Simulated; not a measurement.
# CHGeN (singlet): inputs that go wrong

3 inputs are run for CHGeN (singlet) as typed; the log has to tell whether the result can be used and what must change.

The runs use an electronic-structure code, Gaussian basis; the settings change from run to run.

32 further runs of the same task are left out: 2 for a mislabelled method, 16 that didn't finish, 14 set aside as unsound or not needed.

## Step 1: The system

The geometry is a PBE0/def2-TZVP stationary point (not a proven minimum) of the parent state, kept for this charge and spin. No spin-orbit coupling is included. The filled d shell of Ge may be among the frozen orbitals whatever the setting's name suggests; the logs give the count.

4 atoms, charge 0, spin multiplicity 1.

Atoms are counted from 1 here; the program's logs count them from 0.

Bond lengths: Ge1–C2 1.884 Å, Ge1–H4 1.538 Å, C2–N3 1.158 Å. Angles: C2–Ge1–H4 117.5°, Ge1–C2–N3 176.0°.

## Step 2: Input 1

File in.yaml:

```yaml
crystal:
  periodic: [false, false, false]
  atoms:
    - {symbol: Ge, position_ang: [0.000000, -0.035871, 0.645964]}
    - {symbol: C, position_ang: [0.000000, 0.061740, -1.235333]}
    - {symbol: N, position_ang: [0.000000, 0.040290, -2.393320]}
    - {symbol: H, position_ang: [0.000000, 1.289585, 1.425554]}
basis:
  gaussian: {orbitals: STO-3G}
correlation: {active_space: {window: {electrons: 2, orbitals: 2}}}
accuracy: high
magnetization: {spin_polarized: true, initial_magnetization: 0}
```

The run is started by

```
$ dft run in.yaml --threads 1 --pin off --events-out ev --progress --plain --max-ram 2393MiB
```

The log of the run:

```text
Error: invalid value for `correlation.active_space`: it starts from restricted Hartree–Fock orbitals; set hamiltonian.xc: hf without magnetization.spin_polarized
```

Run time: 0.06 s. Hardware: 1 thread of Intel Xeon at 2.50GHz, shared host.

What is wrong: The run was refused. An active space is asked on unrestricted orbitals. Cure: drop spin_polarized: true.

## Step 3: Input 2

File in.yaml:

```yaml
crystal:
  periodic: [false, false, false]
  atoms:
    - {symbol: Ge, position_ang: [0.000000, -0.035871, 0.645964]}
    - {symbol: C, position_ang: [0.000000, 0.061740, -1.235333]}
    - {symbol: N, position_ang: [0.000000, 0.040290, -2.393320]}
    - {symbol: H, position_ang: [0.000000, 1.289585, 1.425554]}
basis:
  gaussian: {orbitals: STO-3G}
magnetization: {spin_polarized: false}
hamiltonian: {xc: {name: PBE0}}
correlation: {method: mp4, electrons: outside_noble_gas, diis_vectors: 1}
scf: {lower_state_search: off}
output: {forces: true}
```

Same command.

The log of the run:

```text
Error: YAML parse error: error: line 12 column 23: unknown variant `mp4`, expected one of mp2, rpa, ccsd, ccsd_t, bccd, bccd_t, ccsdt, ccsdt_q, ccsdt_q_b, ccsdtq, fci, sc_nevpt2, fic_nevpt4_sd, fic_mrcisd_q, fic_mrcisd_q_relaxed
  --> <input>:12:23
   |
10 | magnetization: {spin_polarized: false}
11 | hamiltonian: {xc: {name: PBE0}}
12 | correlation: {method: mp4, electrons: outside_noble_gas, diis_vectors: 1}
   |                       ^ unknown variant `mp4`, expected one of mp2, rpa, ccsd, ccsd_t, bccd, bccd_t, ccsdt, ccsdt_q, ccsdt_q_b, ccsdtq, fci, sc_nevpt2, fic_nevpt4_sd, fic_mrcisd_q, fic_mrcisd_q_relaxed
13 | scf: {lower_state_search: off}
14 | output: {forces: true}
   |
```

Wall time 0.06 s (1 thread of Intel Xeon at 2.50GHz, shared host).

Diagnosis: The run was refused. The method's name isn't one that the program knows. To mend it, name one from the list in the message.

## Step 4: Input 3

File in.yaml:

```yaml
crystal:
  periodic: [false, false, false]
  atoms:
    - {symbol: Ge, position_ang: [0.000000, -0.035871, 0.645964]}
    - {symbol: C, position_ang: [0.000000, 0.061740, -1.235333]}
    - {symbol: N, position_ang: [0.000000, 0.040290, -2.393320]}
    - {symbol: H, position_ang: [0.000000, 1.289585, 1.425554]}
basis:
  gaussian: {orbitals: cc-pVDZ}
correlation: {method: fic_mrcisd_q, electrons: outside_noble_gas, active_space: {window: {electrons: 6, orbitals: 2}}}
scf: {lower_state_search: light}
```

Same command.

The log of the run:

```text
Functional definition: HF
  name "HF"
  cite "Fock, Z. Phys. 61, 126 (1930) doi:10.1007/BF01340294"
  parent pbe
  exchange = exact_x
  correlation = 0
642 factors; integrals over basis functions are off by at most 1.1e-3 eV
mean field evaluation 1: about -58996.6715 eV, gradient 2.8e1 eV
mean field evaluation 2: about -58996.6755 eV, gradient 2.8e1 eV
mean field evaluation 4: about -58999.0817 eV, gradient 3.2e0 eV
mean field evaluation 8: about -58999.1376 eV, gradient 5.7e-4 eV
mean field evaluation 16: about -58999.1300 eV, gradient 6.9e-1 eV
mean field -58999.13757418 eV, -2168.1783147992 hartree, gradient 3.0e-6 eV, S^2 0.000000; 1 other end points of the search recorded, 0 dependent functions left out; unrestricted orbitals would lower it
reference -58999.13757418 eV, -2168.1783147992 hartree; 23, 23 occupied and 37, 37 virtual orbitals, 642 factors
Error: 6 electrons in 2 orbitals form no window around the highest filled level of the reference
```

Wall time 3.1 s (1 thread of Intel Xeon at 2.50GHz, shared host).

What is wrong: The run stopped with an error. The active window can't be built from these electrons and orbitals. Fix: choose counts that fit the spin, the electrons and the basis.

## Step 5: Summary

```tsv
input	level	ended	cause	time
1	CASSCF(2,2)/STO-3G	refused	an active space is asked on unrestricted orbitals	0.06 s
2	'mp4'/STO-3G	refused	the method's name isn't one that the program knows	0.06 s
3	MRCISD+Q(6,2)/cc-pVDZ	stopped by an error	the active window can't be built from these electrons and orbitals	3.1 s
```

2 refused, 1 stopped by an error.
